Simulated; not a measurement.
# Zr2Pd2Se: from a guess to a relaxed structure, part 3 of 4

Where does this trial cell of Zr2Pd2Se go when cell and atoms are let free?

DFT PBE, scalar-relativistic, plane waves, PAW. Earlier steps stand in the parts before.

## Step 6: Full relaxation

The end of the coarse run is made exact in the group found at a tolerance of 0.06 Å and reduced to its primitive cell.

The input, input.yaml:

```yaml
crystal:
  lattice:
    - [4.7166260154, 0.0, 0.0]
    - [0.0, 4.7166260154, 0.0]
    - [0.0, 0.0, 10.8731614338]
  atoms:
    - { symbol: Zr, position: [0.0, 0.0, 0.5] }
    - { symbol: Zr, position: [0.5, 0.5, 0.5] }
    - { symbol: Zr, position: [0.0, 0.5, 0.8845829863] }
    - { symbol: Zr, position: [0.5, 0.0, 0.1154170137] }
    - { symbol: Pd, position: [0.0, 0.0, 0.0] }
    - { symbol: Pd, position: [0.5, 0.5, 0.0] }
    - { symbol: Pd, position: [0.0, 0.5, 0.6497476349] }
    - { symbol: Pd, position: [0.5, 0.0, 0.3502523651] }
    - { symbol: Se, position: [0.0, 0.5, 0.3623879573] }
    - { symbol: Se, position: [0.5, 0.0, 0.6376120427] }
basis:
  ecutwfc: 420
kpoints:
  mp_grid: { grid: [8, 8, 4] }
hamiltonian:
  xc: pbe
scf:
  occupations: { method: gaussian, width: 0.1 }
output:
  forces: true
  stress: true
  eigenvalues: true
relax:
  adjacent_minimum: "off"
  f_tol: 0.01
  max_steps: 80
  cell: { stress_tol: 0.05 }
```

On the command line:

```bash
$ dft run input.yaml --threads 1 --pin off --max-ram 2560MiB --backend cpu --events-out ev --progress --plain --runs-dir out
```

Output:

```text
Warning: RAYON_NUM_THREADS=1 ignored (pool sized by the plan → 1); use --threads N
Engine: dft, x86_64-unknown-linux-gnu
Pseudopotentials: kind: paw
Pseudopotential: Zr, paw, valence charge 12, recommended cutoff 420 eV (normal), Zr.paw
Pseudopotential: Pd, paw, valence charge 18, recommended cutoff 420 eV (normal), Pd.paw
Pseudopotential: Se, paw, valence charge 16, recommended cutoff 420 eV (normal), Se.paw
Functional definition: PBE
  parameter kappa = 0.804
  parameter beta = 0.06672455060314922
  exchange = pbe_x(kappa = kappa, mu = beta*pi^2/3)
  correlation = pbe_c(beta = beta)
Crystal: 10 atoms, lattice volume = 241.890 Å³
Basis set: ecut = 420 eV, 4717 PW (Γ), exchange–correlation on 64×64×150 points (8 copies of the dense FFT grid, shifted against one another)
Bands: 92, of which v1, the nominal top of the filled ones, is band 76 counted from 1 (75 counted from 0)
Symmetry: 16 space group operations
Space group: P4/nmm (ITA 129), of the structure as read, at distance tolerance 6.2e-5 Å
k-points: 45 of 256
Non-local potential: Zr, projectors of the file, l = 0: 3, l = 1: 2, l = 2: 2, l = 3: 2
Non-local potential: Pd, projectors of the file, l = 0: 2, l = 1: 2, l = 2: 2, l = 3: 1
Non-local potential: Se, projectors of the file, l = 0: 2, l = 1: 2, l = 2: 3, l = 3: 1
PAW form: soft (Blöchl's): semilocal exchange-correlation on the pseudo side does not see the compensation charge
PAW one-centre angular grid: Zr, 590 points (default); XC on 64 Gauss nodes
PAW one-centre angular grid: Pd, 590 points (default); XC on 64 Gauss nodes
PAW one-centre angular grid: Se, 590 points (default); XC on 64 Gauss nodes
Initial density: superposition of atomic densities (neutral atoms: chi_scale 0, normalization atom), corrected by the library's trained network
Initial wavefunctions: pseudopotential atomic-orbital guess
Functional: x = pbe(κ = 0.804, μ = 0.2195149727645171), c = pbe(β = 0.06672455060314922)
SCF iter   1: F=—  HF=-55567.838679 eV  |F-HF|=—  |Δ(HF+E_count)|=         —  Δρ=7.02e-3  dr2=1.85e-1  ethr=1.77e-3  ⟨swp⟩=5.1  Hψ=13789  notcnv=0
preconditioner: auto → LDOS  [metal: Δε(μ)=0.003 eV  Ē_g=5.400 eV  σ=0.100 eV  W_gap=0.02  n_scr=56 (ndim 8)  ℏωp=19.7 eV  f_vac=0.061  D(μ)=10.20/eV (n_scr^D=84)  β→1.0]
SCF iter   2: F=—  HF=-55567.816686 eV  |F-HF|=—  |Δ(HF+E_count)|=   2.20e-2  Δρ=5.41e-3  dr2=7.55e-2  ethr=1.22e-4  ⟨swp⟩=2.0  Hψ=6463  notcnv=0  defer=243
SCF iter   3: F=—  HF=-55567.811917 eV  |F-HF|=—  |Δ(HF+E_count)|=   4.77e-3  Δρ=3.25e-3  dr2=3.23e-2  ethr=4.96e-5  ⟨swp⟩=2.0  Hψ=6926  notcnv=0  defer=243
SCF iter   4: F=—  HF=-55567.807377 eV  |F-HF|=—  |Δ(HF+E_count)|=   4.54e-3  Δρ=1.11e-3  dr2=3.96e-3  ethr=2.12e-5  ⟨swp⟩=2.0  Hψ=4738  notcnv=0  defer=243
SCF iter   5: F=—  HF=-55567.806842 eV  |F-HF|=—  |Δ(HF+E_count)|=   5.35e-4  Δρ=4.59e-4  dr2=8.14e-4  ethr=2.61e-6  ⟨swp⟩=2.1  Hψ=6756  notcnv=0  defer=243
SCF iter   6: F=—  HF=-55567.806775 eV  |F-HF|=—  |Δ(HF+E_count)|=   6.68e-5  Δρ=1.08e-4  dr2=9.96e-5  ethr=5.36e-7  ⟨swp⟩=2.0  Hψ=5081  notcnv=0  defer=243
SCF iter   7: F=—  HF=-55567.806817 eV  |F-HF|=—  |Δ(HF+E_count)|=   4.19e-5  Δρ=3.50e-5  dr2=5.45e-6  ethr=6.55e-8  ⟨swp⟩=2.0  Hψ=5229  notcnv=0  defer=38
SCF iter   8: F=—  HF=-55567.806817 eV  |F-HF|=—  |Δ(HF+E_count)|=   5.28e-7  Δρ=1.39e-5  dr2=9.67e-7  ethr=3.59e-9  ⟨swp⟩=2.0  Hψ=5502  notcnv=0  defer=38
SCF iter   9: F=-55567.806817 eV  HF=-55567.806817 eV  |F-HF|=6.21e-8  |Δ(HF+E_count)|=   1.54e-7  Δρ=4.54e-6  dr2=9.72e-8  ethr=6.58e-11  ⟨swp⟩=7.8  Hψ=16852  notcnv=0
SCF 1 converged in 9 iterations: F = -55567.806817 eV  dr2 = 9.72e-8
relax step   1: F+E_penalty+E_count = -55567.80681726 eV  Δ(F+E_penalty+E_count) = +0.000e0 eV  max|allowed force component| = 1.627e-1 eV/Å  Δτ_max = 0.0000 Å  P = -0.030 GPa  Ω = 241.890 Å³  (9 SCF iters, dr2 threshold 1.00e-7 eV, accepted)
[... from here on, the SCF cycles and remarks between the steps are left out ...]
relax step   2: F+E_penalty+E_count = -55567.83376209 eV  Δ(F+E_penalty+E_count) = -2.694e-2 eV  max|allowed force component| = 1.940e-1 eV/Å  Δτ_max = 0.0375 Å  P = -0.013 GPa  Ω = 240.342 Å³  energy of the carried Pulay correction = +3.021e-4 eV  (8 SCF iters, dr2 threshold 1.00e-6 eV, accepted)
relax step   3: F+E_penalty+E_count = -55567.89347254 eV  Δ(F+E_penalty+E_count) = -5.971e-2 eV  max|allowed force component| = 3.672e-1 eV/Å  Δτ_max = 0.0933 Å  P = +0.077 GPa  Ω = 235.193 Å³  energy of the carried Pulay correction = +1.321e-3 eV  (8 SCF iters, dr2 threshold 1.00e-6 eV, accepted)
relax step   4: F+E_penalty+E_count = -55567.99715979 eV  Δ(F+E_penalty+E_count) = -1.037e-1 eV  max|allowed force component| = 2.512e-1 eV/Å  Δτ_max = 0.1697 Å  P = -0.338 GPa  Ω = 225.574 Å³  energy of the carried Pulay correction = +3.284e-3 eV  (10 SCF iters, dr2 threshold 1.00e-6 eV, accepted)
relax step   5: F+E_penalty+E_count = -55568.10658006 eV  Δ(F+E_penalty+E_count) = -1.094e-1 eV  max|allowed force component| = 2.809e-1 eV/Å  Δτ_max = 0.1349 Å  P = +1.804 GPa  Ω = 212.361 Å³  energy of the carried Pulay correction = +6.117e-3 eV  (10 SCF iters, dr2 threshold 1.00e-6 eV, accepted)
relax step   6: F+E_penalty+E_count = -55568.01411245 eV  Δ(F+E_penalty+E_count) = +9.247e-2 eV  max|allowed force component| = 1.027e0 eV/Å  Δτ_max = 0.1737 Å  P = -0.697 GPa  Ω = 209.197 Å³  energy of the carried Pulay correction = +6.820e-3 eV  (10 SCF iters, dr2 threshold 1.00e-6 eV, rejected (line search))
relax step   7: F+E_penalty+E_count = -55568.12405388 eV  Δ(F+E_penalty+E_count) = -1.747e-2 eV  max|allowed force component| = 1.951e-1 eV/Å  Δτ_max = 0.0941 Å  P = -1.563 GPa  Ω = 217.289 Å³  energy of the carried Pulay correction = +5.041e-3 eV  (14 SCF iters, accepted)
relax step   8: F+E_penalty+E_count = -55568.14335508 eV  Δ(F+E_penalty+E_count) = -1.930e-2 eV  max|allowed force component| = 1.536e-1 eV/Å  Δτ_max = 0.0342 Å  P = +0.593 GPa  Ω = 209.561 Å³  energy of the carried Pulay correction = +6.738e-3 eV  (9 SCF iters, dr2 threshold 1.00e-6 eV, accepted)
relax step   9: F+E_penalty+E_count = -55568.16086293 eV  Δ(F+E_penalty+E_count) = -1.751e-2 eV  max|allowed force component| = 3.332e-2 eV/Å  Δτ_max = 0.0657 Å  P = -0.419 GPa  Ω = 213.921 Å³  energy of the carried Pulay correction = +5.774e-3 eV  (9 SCF iters, dr2 threshold 1.00e-6 eV, accepted)
relax step  10: F+E_penalty+E_count = -55568.16264432 eV  Δ(F+E_penalty+E_count) = -1.781e-3 eV  max|allowed force component| = 8.708e-2 eV/Å  Δτ_max = 0.0216 Å  P = +0.466 GPa  Ω = 212.385 Å³  energy of the carried Pulay correction = +6.111e-3 eV  (8 SCF iters, dr2 threshold 1.00e-6 eV, accepted)
relax step  11: F+E_penalty+E_count = -55568.16498803 eV  Δ(F+E_penalty+E_count) = -2.344e-3 eV  max|allowed force component| = 1.094e-2 eV/Å  Δτ_max = 0.0102 Å  P = +0.025 GPa  Ω = 212.943 Å³  energy of the carried Pulay correction = +5.988e-3 eV  (7 SCF iters, dr2 threshold 9.59e-7 eV, accepted)
relax step  12: F+E_penalty+E_count = -55568.16497122 eV  Δ(F+E_penalty+E_count) = +1.682e-5 eV  max|allowed force component| = 1.470e-2 eV/Å  Δτ_max = 0.0017 Å  P = -0.017 GPa  Ω = 213.008 Å³  energy of the carried Pulay correction = +5.974e-3 eV  (7 SCF iters, dr2 threshold 7.48e-9 eV, rejected (line search))
relax step  13: F+E_penalty+E_count = -55568.16499347 eV  Δ(F+E_penalty+E_count) = -5.439e-6 eV  max|allowed force component| = 7.206e-4 eV/Å  Δτ_max = 0.0008 Å  P = -0.001 GPa  Ω = 212.985 Å³  energy of the carried Pulay correction = +5.979e-3 eV  (9 SCF iters, accepted)
relax step  14: F+E_penalty+E_count = -55568.18958663 eV  Δ(F+E_penalty+E_count) = -2.459e-2 eV  max|allowed force component| = 2.630e-3 eV/Å  Δτ_max = 0.0000 Å  P = +0.250 GPa  Ω = 212.985 Å³  stress off target by 7.43e-1 GPa  SCF on the basis re-selected at this cell (its energy is not comparable with the rows above)  (8 SCF iters)
relax step  15: F+E_penalty+E_count = -55568.19370854 eV  Δ(F+E_penalty+E_count) = -4.122e-3 eV  max|allowed force component| = 1.352e-3 eV/Å  Δτ_max = 0.0080 Å  P = +0.038 GPa  Ω = 213.142 Å³  energy of the carried Pulay correction = -7.184e-5 eV  (6 SCF iters, dr2 threshold 1.00e-6 eV, accepted)
relax step  16: F+E_penalty+E_count = -55568.19416803 eV  Δ(F+E_penalty+E_count) = -4.595e-4 eV  max|allowed force component| = 3.803e-3 eV/Å  Δτ_max = 0.0032 Å  P = -0.010 GPa  Ω = 213.039 Å³  energy of the carried Pulay correction = -6.867e-5 eV  (7 SCF iters, dr2 threshold 8.92e-8 eV, accepted)
relax step  17: F+E_penalty+E_count = -55568.19423582 eV  Δ(F+E_penalty+E_count) = -6.779e-5 eV  max|allowed force component| = 3.733e-3 eV/Å  Δτ_max = 0.0000 Å  P = -0.011 GPa  Ω = 213.039 Å³  stress off target by 1.28e-2 GPa  SCF on the basis re-selected at this cell (its energy is not comparable with the rows above)  (7 SCF iters)
basis re-selected at this cell: Δ(F+E_penalty+E_count) = -6.779e-5 eV, ΔP = -0.000 GPa vs the last step (what re-selecting the basis moved, of the pressure what is left beyond the Pulay correction that the steps carried, after the strain that the cell walked since its last selection, with what the two solves' SCF thresholds leave and, on support functions, any second-order correction that the steps lacked; it is no measure of the basis error at this ecutwfc). This SCF's stress stands 1.28e-2 GPa from its target on what of the cell is left free (relax.cell.stress_tol is 5.00e-2 GPa) and its largest allowed force component is 3.73e-3 eV/Å (relax.f_tol is 1.00e-2 eV/Å): within both
SCF converged after 7 iterations
Free energy (F): -55568.194236 eV
Harris-Foulkes:  -55568.194236 eV  (|F-HF|=4.37e-11)
Internal energy: -55568.158311 eV  (E = F + TS)
E sigma→0 (E₀):  -55568.176273 eV
Entropy (-TS):   -0.035925 eV (-3.593 meV/atom)
Fermi energy:    13.844849 eV
--- Per-component energies (eV) ---
  E_band       = -2069.762680
  E_kinetic    = 3628.955396
  E_local      = -18112.745076  (includes V_loc(G=0)·N_el)
  E_nonlocal   = -2.723618
  E_hartree    = 7716.795696
  E_xc         = -1531.056238
  E_vxc        = -1808.335873  (∫ρ·V_xc dr)
  E_paw        = -30642.652846  (= ΣΔE_a)
  E_vpaw       = -1208.504945  (= ΣTr[D̂ρ^β])
  E_aug_tail   = -0.000370  (compensation charges beyond the density's cutoff)
  E_ewald      = -16624.731255
  E_smearing   = -0.035925  (= −TS)
  E_closure    = 0.000000  (closes the sum)
  Σ components = -55568.194236   (vs F -55568.194236, Δ=0.00e0)
--- Forces (eV/Å), atoms counted from 1 ---
  atom   1  Zr     0.00000000     0.00000000     0.00000000
  atom   2  Zr     0.00000000     0.00000000     0.00000000
  atom   3  Zr     0.00000000     0.00000000     0.00195625
  atom   4  Zr     0.00000000     0.00000000    -0.00195625
  atom   5  Pd     0.00000000     0.00000000     0.00000000
  atom   6  Pd     0.00000000     0.00000000     0.00000000
  atom   7  Pd    -0.00000000     0.00000000    -0.00373281
  atom   8  Pd     0.00000000     0.00000000     0.00373281
  atom   9  Se     0.00000000     0.00000000     0.00189820
  atom  10  Se     0.00000000     0.00000000    -0.00189820
  max |Σ_I F_I| component: 2.78e-17 eV/Å
--- Stress (GPa, compression-positive) ---
       -0.009390       0.000000       0.000000
        0.000000      -0.009390       0.000000
        0.000000       0.000000      -0.012807
  P = ⅓ Tr σ = -0.0105 GPa (-0.105 kbar)
--- Band table (eV; the first three rows and the last of 45) ---
  k-point 0: bands = ["-71.3178", "-71.2990", "-70.8757", "-70.8757", "-37.0887", "-37.0688", "-37.0688", "-37.0384", "-36.9518", "-36.9518", "-36.8737", "-36.8662", "-36.5236", "-36.5236", "-36.5235", "-36.5235", "-36.0209", "-35.9940", "-34.9402", "-34.6445", "-34.6105", "-34.6085", "-34.6085", "-34.6058", "-34.5665", "-34.5665", "-34.5664", "-34.5664", "-34.5498", "-34.5495", "-14.0562", "-14.0408", "-14.0265", "-14.0265", "-14.0220", "-14.0220", "-13.4277", "-13.4277", "-13.1576", "-12.8170", "-12.3347", "-12.3347", "0.0183", "0.2185", "8.0388", "8.4446", "8.5585", "8.9245", "8.9415", "9.4386", "9.5234", "9.5234", "9.7919", "9.7919", "9.9566", "10.2469", "10.2574", "10.2772", "10.2772", "10.4113", "10.4510", "10.6276", "10.6559", "10.6559", "10.8509", "10.9634", "10.9634", "11.1632", "11.1632", "11.4788", "11.6592", "12.6047", "12.6225", "12.6514", "12.7084", "13.1719", "13.3975", "13.9174", "14.4641", "14.4641", "14.4681", "15.3428", "15.5162", "15.7636", "16.0467", "16.0467", "16.1429", "16.1429", "16.9128", "17.2135", "17.2135", "17.5823"]
[... 3 lines left out ...]
--- Relaxed structure (15 steps of the walk, 13 accepted, 2 SCFs on fresh bases) ---
  F+E_penalty+E_count = -55568.19423582 eV   max|allowed force component| = 3.733e-3 eV/Å   (the final SCF, on the basis selected at the relaxed cell)
  cell:  # Å, volume = 213.0389 Å³
    - [4.082214829864159, -6.92936987904875e-33, 0.0]
    - [-6.92936987904875e-33, 4.082214829864159, 0.0]
    - [0.0, 0.0, 12.784012467082938]
  atoms:
    - { symbol: Zr, position: [-8.166557781341936e-36, -1.272834591701342e-35, 0.5] }
    - { symbol: Zr, position: [0.5, 0.5, 0.5] }
    - { symbol: Zr, position: [-2.3478853621358126e-35, 0.5, 0.8590620671864385] }
    - { symbol: Zr, position: [0.5, -1.4323376733681758e-35, 0.1409379328135615] }
    - { symbol: Pd, position: [-1.1024853004811626e-34, 1.3079252696680452e-36, 1.1965633131668783e-19] }
    - { symbol: Pd, position: [0.5, 0.5, 1.196563313166879e-19] }
    - { symbol: Pd, position: [7.860311864541637e-35, 0.5, 0.6539732819597532] }
    - { symbol: Pd, position: [0.5, -2.1660518490356108e-35, 0.3460267180402468] }
    - { symbol: Se, position: [1.3155814175880549e-34, 0.5, 0.32566017460197316] }
    - { symbol: Se, position: [0.5, 3.0656492296365746e-35, 0.6743398253980267] }
```

It took 42 min on 1 thread of Intel Xeon at 2.50GHz (Skylake/Cascade Lake), shared host; peak memory 0.99 GiB.

Step by step:

```
step  E - E(step 1) (eV/cell)  largest force component (eV/Å)  pressure (GPa)  volume (Å³)
   1                   0.0000                          0.1627           -0.03       241.89
   2                  -0.0269                          0.1940           -0.01       240.34
   3                  -0.0867                          0.3672            0.08       235.19
   4                  -0.1903                          0.2512           -0.34       225.57
   5                  -0.2998                          0.2809            1.80       212.36
   6                  -0.2073                          1.0266           -0.70       209.20
   7                  -0.3172                          0.1951           -1.56       217.29
   8                  -0.3365                          0.1536            0.59       209.56
   9                  -0.3540                          0.0333           -0.42       213.92
  10                  -0.3558                          0.0871            0.47       212.39
  11                  -0.3582                          0.0109            0.03       212.94
  12                  -0.3582                          0.0147           -0.02       213.01
  13                  -0.3582                          0.0007            0.00       212.99
  14                  -0.3828                          0.0026            0.25       212.99
  15                  -0.3869                          0.0014            0.04       213.14
  16                  -0.3874                          0.0038           -0.01       213.04
  17                  -0.3874                          0.0037           -0.01       213.04
```

Step 1 is the start. Steps 14, 17 each repeat the geometry before them on a plane-wave basis chosen anew, so the energy can jump there without any move. Steps 6, 12 were tried and not accepted.

|  | before | after | change |
| --- | --- | --- | --- |
| a (Å) | 4.717 | 4.082 | -13.5 % |
| b (Å) | 4.717 | 4.082 | -13.5 % |
| c (Å) | 10.873 | 12.784 | +17.6 % |
| volume (Å³/atom) | 24.19 | 21.30 | -11.9 % |
| shortest distance (Å) | 2.553 | 2.622 | +2.7 % |
| space group (0.01 Å) | P4/nmm | P4/nmm | same |

The run keeps the 16 symmetry operations of the start, so it could not have lowered the symmetry.

## Step 7: A run with other settings

The input, input.yaml:

```yaml
crystal:
  lattice:
    - [4.0822148299, 0.0, 0.0]
    - [0.0, 4.0822148299, 0.0]
    - [0.0, 0.0, 12.7840124671]
  atoms:
    - { symbol: Zr, position: [0.0, 0.0, 0.5] }
    - { symbol: Zr, position: [0.5, 0.5, 0.5] }
    - { symbol: Zr, position: [0.0, 0.5, 0.8590620672] }
    - { symbol: Zr, position: [0.5, 0.0, 0.1409379328] }
    - { symbol: Pd, position: [0.0, 0.0, 0.0] }
    - { symbol: Pd, position: [0.5, 0.5, 0.0] }
    - { symbol: Pd, position: [0.0, 0.5, 0.653973282] }
    - { symbol: Pd, position: [0.5, 0.0, 0.346026718] }
    - { symbol: Se, position: [0.0, 0.5, 0.3256601746] }
    - { symbol: Se, position: [0.5, 0.0, 0.6743398254] }
basis:
  ecutwfc: 420
kpoints:
  mp_grid: { grid: [8, 8, 4] }
hamiltonian:
  xc: pbe
  hubbard: { sites: [{ species: Zr, l: d, u_eff: -5.0 }] }
scf:
  occupations: { method: gaussian, width: 0.1 }
  max_iter: 80
output:
  forces: true
  eigenvalues: true
  stress: true
```

On the command line:

```bash
$ dft run input.yaml --threads 1 --pin off --max-ram 2560MiB --backend cpu --events-out ev --progress --plain --runs-dir out
```

Output, shortened:

```text
Warning: RAYON_NUM_THREADS=1 ignored (pool sized by the plan → 1); use --threads N
Zr: projections on atomic orbitals take those of the free atom [Ar 3d10] 4s2 4p6 4d2 5s2, of charge +0.00 (hamiltonian.pseudopotentials.projection_atoms); the dataset's partial waves leave at most 4.4e-6 of an orbital's norm unspanned inside its sphere
[...]
  atom   5  Pd     0.00000000     0.00000000    -0.00000000
  atom   6  Pd    -0.00000000     0.00000000     0.00000000
  atom   7  Pd     0.00000000     0.00000000    -0.05483295
  atom   8  Pd    -0.00000000     0.00000000     0.05483295
[...]
--- Stress (GPa, compression-positive) ---
       -2.349284       0.000000      -0.000000
        0.000000      -2.349284      -0.000000
       -0.000000       0.000000      -3.386621
  P = ⅓ Tr σ = -2.6951 GPa (-26.951 kbar)
--- Band table (eV; the first three rows and the last of 45) ---
[...]
Occupation matrices written to <dir>
```

Run time: 3.8 min. Hardware: 1 thread of Intel Xeon at 2.50GHz (Skylake/Cascade Lake), shared host; peak memory 1.4 GiB.

## Step 8: A look at that input

This run ends as converged. Convergence says nothing about whether the input makes sense.

In the input, hamiltonian.hubbard.sites is [{species: Zr, l: d, u_eff: -5.0}]. The U is negative: it rewards fractional occupations of the shell, where a positive U penalises them, and shifts its filled levels up and its empty ones down.

To undo it: delete hamiltonian.hubbard.sites.

```
    run     ending                                                   energy change  pressure (GPa)  gap (eV)  force (eV/Å)  cycles     time
 step 6  converged                                                               0             0.0      0.00          0.00       -   42 min
altered  converged  -2.18 eV/atom (Hubbard term changed: no physical gain or loss)            -2.7      0.00          0.17      17  3.8 min
```

Changing the Hubbard U moves the energy by -2.18 eV/atom, and the pressure goes from 0.0 to -2.7 GPa and the largest force goes from 0.00 to 0.17 eV/Å. The U term adds an energy of its own, so the shift says nothing about which run is better.

(Continued in part 4 of 4.)
